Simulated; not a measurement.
# InGaP2: how settings move the results, part 2 of 2

The task, for InGaP2: sweep the fraction of exact exchange in PBE0.

DFT PBE, scalar-relativistic, plane waves, PAW for the base; runs at other levels say so in their headings and inputs. The steps go on from the part before. Steps at another level of theory say so in their titles or inputs.

### Step 4. Fraction of exact exchange in PBE0: 0.15

Input file input.yaml:

```yaml
crystal:
  lattice:
    - [2.0273717651, 1.1705036343, 6.6343427726]
    - [-2.0273717651, 1.1705036343, 6.6343427726]
    - [0.0, -2.3410072687, 6.6343427726]
  atoms:
    - { symbol: In, position: [0.500247, 0.500247, 0.500247] }
    - { symbol: Ga, position: [0.000219, 0.000219, 0.000219] }
    - { symbol: P, position: [0.119575, 0.119575, 0.119575] }
    - { symbol: P, position: [0.629958, 0.629958, 0.629958] }
basis:
  ecutwfc: 420
kpoints:
  mp_grid: { grid: [6, 6, 6] }
hamiltonian:
  xc: { preset: pbe0, exx: 0.15 }
scf:
  occupations: { method: gaussian, width: 0.02 }
output:
  forces: true
  stress: true
  eigenvalues: true
```

Launch:

```bash
dft run input.yaml --threads 1 --pin off --max-ram 2560MiB --backend cpu --events-out ev --progress --plain --runs-dir out
```

Log:

```text
Warning: output.stress: scf.convergence.dr2_threshold = 1e-7 eV (the SCF's general default) is looser than the 4e-10 eV advised for a printed stress (1e-10 eV for each atom of the cell: 4). What an SCF threshold leaves in a stress goes as its square root, and in the free energy as the threshold itself, and one threshold admits the most on a small cell: of the crystals measured, under no hybrid functional and no lock of the moments, on runs that ended without the residual-converged pass, on stresses that held no estimate of that error, the worst erred by over 100 MPa in a component at 1e-7 eV an atom and by under 5 at 1e-10. Set scf.convergence.dr2_threshold to 4e-10 eV or tighter. The threshold is an SCF's pass mark: one that does not reach it within its budget of iterations ends unconverged, or closes short of it on a stop that the run arms, and scf.convergence.dr2_threshold's page says what that costs each kind of run
Warning: output.stress: scf.exx.energy_threshold = 1e-6 eV is looser than the 4e-8 eV advised for a stress under a hybrid functional (1e-8 eV for each atom of the cell: 4). Every SCF of the exchange loop can meet its threshold on dr2 while the loop round them stops early: no threshold on dr2 bounds what that leaves in the stress. Set scf.exx.energy_threshold to 4e-8 eV or tighter. The threshold is the loop's pass mark: a loop that does not reach it within its budget of cycles ends unconverged, and scf.exx.energy_threshold's page has the law
Warning: RAYON_NUM_THREADS=1 ignored (pool sized by the plan → 1); use --threads N
basis.fft_grid_basis auto: the FFT boxes are laid along the combinations [[1, 0, -1], [0, 1, -1], [0, 0, 1]] of the cell's own vectors, 4.055, 4.055 and 7.035 Å long. The dense box has 30×30×48 points. Along the cell's own vectors, as sized, it would have 48×48×48, 2.56 times as many. Of the 6 symmetry operations that the crystal satisfies within crystal.symmetry.tolerance (time reversal apart; of a slab, those that keep its plane) the dense box along the cell's own vectors carries 6, and the one as laid loses 4 of those. basis.fft_grid_basis: typed keeps the cell's own vectors: state it where this run's energies or levels are differenced outside the engine with another run's, or held beside a run that keeps those vectors.
Engine: dft, aarch64-unknown-linux-gnu
Pseudopotentials: kind: paw
Pseudopotential: In, paw, valence charge 13, recommended cutoff 420 eV (normal), In.paw
Pseudopotential: Ga, paw, valence charge 13, recommended cutoff 420 eV (normal), Ga.paw
Pseudopotential: P, paw, valence charge 5, recommended cutoff 420 eV (normal), P.paw
Functional definition: unnamed
  parameter a_1 = 0.15
  exchange = (1 - a_1)*pbe_x + a_1*exact_x
  correlation = pbe_c
Crystal: 4 atoms, lattice volume = 94.462 Å³
Basis set: ecut = 420 eV, 1853 PW (Γ), FFT grids on a1−a3, a2−a3, a3, exchange–correlation on 60×60×96 points (8 copies of the dense FFT grid, shifted against one another)
Bands: 22, of which v1, the nominal top of the filled ones, is band 18 counted from 1 (17 counted from 0)
Symmetry: 6 space group operations
Space group: R3m (ITA 160), of the structure as read, at distance tolerance 4.6e-5 Å
k-points: 32 of 216 (time reversal used)
Non-local potential: In, projectors of the file, l = 0: 2, l = 1: 2, l = 2: 2, l = 3: 2
Non-local potential: Ga, projectors of the file, l = 0: 2, l = 1: 2, l = 2: 3, l = 3: 1
Non-local potential: P, projectors of the file, l = 0: 2, l = 1: 2, l = 2: 2
PAW form: soft (Blöchl's): semilocal exchange-correlation on the pseudo side does not see the compensation charge
PAW frozen core: In, regenerated for the run's functional, and the local potential with it (the file was generated under x = pbe(κ = 0.804, μ = 0.2195149727645171), c = pbe(β = 0.06672455060314922))
PAW frozen core: Ga, regenerated for the run's functional, and the local potential with it (the file was generated under x = pbe(κ = 0.804, μ = 0.2195149727645171), c = pbe(β = 0.06672455060314922))
PAW frozen core: P, regenerated for the run's functional, and the local potential with it (the file was generated under x = pbe(κ = 0.804, μ = 0.2195149727645171), c = pbe(β = 0.06672455060314922))
PAW one-centre angular grid: In, 590 points (default); XC on 64 Gauss nodes
PAW one-centre angular grid: Ga, 590 points (default); XC on 64 Gauss nodes
PAW one-centre angular grid: P, 110 points (default); XC on 64 Gauss nodes
Initial density: superposition of atomic densities (neutral atoms: chi_scale 0, normalization atom), corrected by the library's trained network
Initial wavefunctions: pseudopotential atomic-orbital guess
Functional: x = pbe(κ = 0.804, μ = 0.2195149727645171), c = pbe(β = 0.06672455060314922), warm-up for x = 0.85 pbe(κ = 0.804, μ = 0.2195149727645171) + 0.15 exact, c = pbe(β = 0.06672455060314922)
SCF iter   1: F=—  HF=-10893.408193 eV  |F-HF|=—  |Δ(HF+E_count)|=         —  Δρ=1.67e-3  dr2=6.82e-3  ethr=1.77e-3  ⟨swp⟩=8.9  Hψ=3274  notcnv=1
preconditioner: auto → none  [insulator: Δε(μ)=0.582 eV  Ē_g=13.457 eV  σ=0.020 eV  W_gap=1.00  n_scr=22 (ndim 8)  ℏωp=22.9 eV  f_vac=0.020  D(μ)=0.00/eV (n_scr^D=0)]
SCF iter   2: F=—  HF=-10893.407491 eV  |F-HF|=—  |Δ(HF+E_count)|=   7.02e-4  Δρ=7.53e-4  dr2=1.38e-3  ethr=1.89e-5  ⟨swp⟩=5.8  Hψ=2269  notcnv=0  defer=39
SCF iter   3: F=—  HF=-10893.407266 eV  |F-HF|=—  |Δ(HF+E_count)|=   2.25e-4  Δρ=2.85e-4  dr2=1.44e-4  ethr=3.84e-6  ⟨swp⟩=4.7  Hψ=1799  notcnv=0  defer=16
SCF iter   4: F=-10893.407337 eV  HF=-10893.407327 eV  |F-HF|=1.07e-5  |Δ(HF+E_count)|=   6.07e-5  Δρ=1.33e-4  dr2=2.90e-5  ethr=4.00e-7  ⟨swp⟩=3.9  Hψ=1766  notcnv=0  defer=3
SCF 1 stopped early in 4 iterations: F = -10893.407337 eV  dr2 = 2.90e-5
Initial density: handed on by an earlier stage of this run
Initial wavefunctions: those handed on with the density
Functional: x = 0.85 pbe(κ = 0.804, μ = 0.2195149727645171) + 0.15 exact, c = pbe(β = 0.06672455060314922)
Frozen-core exchange: fock
SCF iter   1: F=—  HF=-10896.511016 eV  |F-HF|=—  |Δ(HF+E_count)|=         —  Δρ=5.77e-3  dr2=1.33e-2  ethr=8.06e-7  ⟨swp⟩=10.3  Hψ=3995  notcnv=0
preconditioner: auto → none  [insulator: Δε(μ)=1.318 eV  Ē_g=15.274 eV  σ=0.020 eV  W_gap=1.00  n_scr=22 (ndim 8)  ℏωp=22.9 eV  f_vac=0.017  D(μ)=0.00/eV (n_scr^D=0)]
SCF iter   2: F=—  HF=-10896.506142 eV  |F-HF|=—  |Δ(HF+E_count)|=   4.87e-3  Δρ=1.38e-3  dr2=1.66e-3  ethr=8.06e-7  ⟨swp⟩=4.1  Hψ=2605  notcnv=0
SCF iter   3: F=—  HF=-10896.511068 eV  |F-HF|=—  |Δ(HF+E_count)|=   4.93e-3  Δρ=1.42e-3  dr2=8.21e-4  ethr=8.06e-7  ⟨swp⟩=4.4  Hψ=2526  notcnv=0
SCF iter   4: F=—  HF=-10896.510977 eV  |F-HF|=—  |Δ(HF+E_count)|=   9.10e-5  Δρ=4.63e-4  dr2=1.25e-4  ethr=8.06e-7  ⟨swp⟩=3.0  Hψ=1605  notcnv=0
SCF iter   5: F=—  HF=-10896.510982 eV  |F-HF|=—  |Δ(HF+E_count)|=   4.76e-6  Δρ=1.01e-4  dr2=3.74e-5  ethr=2.31e-7  ⟨swp⟩=3.1  Hψ=1458  notcnv=0
SCF iter   6: F=—  HF=-10896.511060 eV  |F-HF|=—  |Δ(HF+E_count)|=   7.88e-5  Δρ=7.64e-5  dr2=3.66e-6  ethr=8.45e-8  ⟨swp⟩=4.0  Hψ=1726  notcnv=0
iter 7 solved again at ethr=4.24e-10 eV; its pass at ethr=9.37e-9 eV (dr2=1.53e-7 eV) is discarded
SCF iter   7: F=-10896.511059 eV  HF=-10896.511059 eV  |F-HF|=9.41e-8  |Δ(HF+E_count)|=   1.05e-6  Δρ=1.36e-5  dr2=4.54e-7  ethr=4.24e-10  ⟨swp⟩=5.0  Hψ=3783  notcnv=0  defer=37
SCF 2 stopped early in 7 iterations: F = -10896.511059 eV  dr2 = 4.54e-7
  Residual-converged pass: ⟨swp⟩=3.6  Hψ=1674  notcnv=0  max |occ|·‖R‖ = 6.6e-6 eV (tolerance 6.7e-6 eV)  dr2=4.60e-7  dr2_onsite=1.16e-8  max |Δocc| = 0.0e0
hybrid outer 1: dexx = +5.443e-3 eV, tail = 5.83e-6 eV
Frozen-core exchange: fock
SCF iter   1: F=—  HF=-10896.511010 eV  |F-HF|=—  |Δ(HF+E_count)|=         —  Δρ=1.73e-5  dr2=3.82e-7  ethr=8.09e-8  ⟨swp⟩=6.9  Hψ=1737  notcnv=0
preconditioner: auto → none  [insulator: Δε(μ)=1.359 eV  Ē_g=15.218 eV  σ=0.020 eV  W_gap=1.00  n_scr=22 (ndim 8)  ℏωp=22.9 eV  f_vac=0.016  D(μ)=0.00/eV (n_scr^D=0)]
SCF iter   2: F=—  HF=-10896.511010 eV  |F-HF|=—  |Δ(HF+E_count)|=   1.08e-8  Δρ=6.79e-6  dr2=5.09e-8  ethr=9.24e-10  ⟨swp⟩=4.0  Hψ=1860  notcnv=0
SCF iter   3: F=—  HF=-10896.511010 eV  |F-HF|=—  |Δ(HF+E_count)|=   1.25e-7  Δρ=3.21e-6  dr2=1.07e-8  ethr=9.73e-11  ⟨swp⟩=4.6  Hψ=1992  notcnv=0  defer=5
SCF iter   4: F=-10896.511010 eV  HF=-10896.511010 eV  |F-HF|=4.86e-10  |Δ(HF+E_count)|=   1.76e-9  Δρ=7.85e-7  dr2=1.00e-9  ethr=2.72e-11  ⟨swp⟩=3.2  Hψ=1670  notcnv=0  defer=2
SCF 3 converged in 4 iterations: F = -10896.511010 eV  dr2 = 1.00e-9
  Residual-converged pass: ⟨swp⟩=4.0  Hψ=2001  notcnv=0  max |occ|·‖R‖ = 6.2e-7 eV (tolerance 6.3e-7 eV)  dr2=1.10e-9  dr2_onsite=1.08e-10  max |Δocc| = 0.0e0
hybrid outer 2: dexx = +1.470e-7 eV, tail = 3.46e-9 eV, Δε = 7.48e-4 eV (about 2.11e-5 eV left of the loop's levels), ΔF = 1.98e-3 eV/Å (tail 2.18e-4)
hybrid SCF converged: 2 outer / 11 inner (+4 warm-up), last move |dexx| = 1.47e-7 eV, tail = 3.46e-9 eV
Stability not checked: this state was not tested for a lower state beside it, because the functional holds exact exchange (a hybrid, or Hartree-Fock), whose exchange loop this test does not read (fock_operator; see scf.lower_state_search)
Free energy (F): -10896.511010 eV
Frozen-core exchange: fock
Harris-Foulkes:  -10896.511010 eV  (|F-HF|=4.86e-10)
Internal energy: -10896.511010 eV  (E = F + TS)
E sigma→0 (E₀):  -10896.511010 eV
Fermi energy:    6.880484 eV
--- Per-component energies (eV) ---
  E_band       = -173.137626
  E_kinetic    = 496.891513
  E_local      = -3667.588399  (includes V_loc(G=0)·N_el)
  E_nonlocal   = 861.046660
  E_hartree    = 1599.969152
  E_xc         = -349.721506
  E_vxc        = -239.230583  (∫ρ·V_xc dr)
  E_exx        = -66.674168  (= α·E_x^exact, valence–valence)
  E_paw        = -7278.788294  (= ΣΔE_a)
  E_vpaw       = -690.847289  (= ΣTr[D̂ρ^β])
  E_aug_tail   = -0.000081  (compensation charges beyond the density's cutoff)
  E_ewald      = -2491.919914
  E_core_change = 0.274028  (= ΣΔE_core)
  E_smearing   = -0.000000  (= −TS)
  E_closure    = -0.000001  (closes the sum)
  Σ components = -10896.511010   (vs F -10896.511010, Δ=-1.82e-12)
--- Forces (eV/Å), atoms counted from 1 ---
  atom   1  In     0.00000000    -0.00000000     0.03968873
  atom   2  Ga     0.00000000    -0.00000000     0.01179548
  atom   3  P      0.00000000    -0.00000000     0.02560886
  atom   4  P     -0.00000000     0.00000000    -0.07722928
  max |Σ_I F_I| component: 1.36e-4 eV/Å
--- Stress (GPa, compression-positive) ---
       -1.256858       0.000000      -0.000000
        0.000000      -1.256858       0.000000
        0.000000       0.000000      -1.272220
  P = ⅓ Tr σ = -1.2620 GPa (-12.620 kbar)
--- Band table (eV; the first three rows and the last of 32) ---
  k-point 0: bands = ["-10.1117", "-10.0613", "-10.0613", "-10.0019", "-10.0019", "-9.1016", "-9.0492", "-9.0492", "-8.9003", "-8.9003", "-6.4121", "-4.5277", "-0.2685", "4.9706", "4.9706", "6.0496", "6.2007", "6.2007", "7.5601", "8.6442", "10.9197", "10.9197"]
  k-point 1: bands = ["-10.1091", "-10.0672", "-10.0556", "-10.0044", "-10.0011", "-9.1186", "-9.0447", "-9.0323", "-8.9098", "-8.8980", "-6.1077", "-4.3313", "-0.0958", "3.3825", "4.2632", "4.6526", "5.6361", "5.6566", "9.0052", "9.7582", "10.5920", "11.4871"]
  k-point 2: bands = ["-10.1082", "-10.0748", "-10.0455", "-10.0091", "-9.9982", "-9.1686", "-9.0195", "-9.0038", "-8.9252", "-8.8873", "-5.2777", "-3.9556", "-0.0506", "1.7957", "2.3986", "4.1576", "4.4576", "4.8368", "9.1807", "10.0154", "10.8396", "12.4678"]
  k-point 31: bands = ["-10.1110", "-10.0610", "-10.0610", "-10.0017", "-10.0017", "-9.1048", "-9.0498", "-9.0498", "-8.9005", "-8.9005", "-5.8405", "-5.5178", "2.1125", "2.4801", "5.2051", "5.2051", "5.7981", "5.7981", "8.1720", "9.3920", "11.4249", "11.4249"]
```

It took 4.7 min on 1 thread of Arm Neoverse V1, shared host; peak memory 2.1 GiB.

This run gives -2724.1278 eV/atom at zero smearing, pressure -1.26 GPa, largest force 0.077 eV/Å and a gap of 1.36 eV on the mesh.

### Step 5. The sweep of the fraction of exact exchange in PBE0 side by side

The atoms stay where they are; pressure is positive in compression.

| fraction of exact exchange in PBE0 | gap on the mesh (eV) | pressure (GPa) | largest force (eV/Å) | CPU time | time against the first |
| --- | --- | --- | --- | --- | --- |
| 0.1 | 1.08 | -0.8 | 0.067 | 4.8 min | 1 |
| 0.15 | 1.36 | -1.3 | 0.077 | 4.7 min | 0.98 |

The times were taken beside other jobs on the same host; read them as orders of magnitude.

These runs hit the time limit and are left out: 0.35; 0.5.

### Step 6. Summary of results

What follows sums up all 2 parts.

| quantity | value |
| --- | --- |
| gap on the mesh (eV) by fraction of exact exchange in PBE0 | 0.1: 1.08; 0.15: 1.36 |

**Reading.** The gap on the mesh runs from 1.08 eV (0.1) to 1.36 eV (0.15).
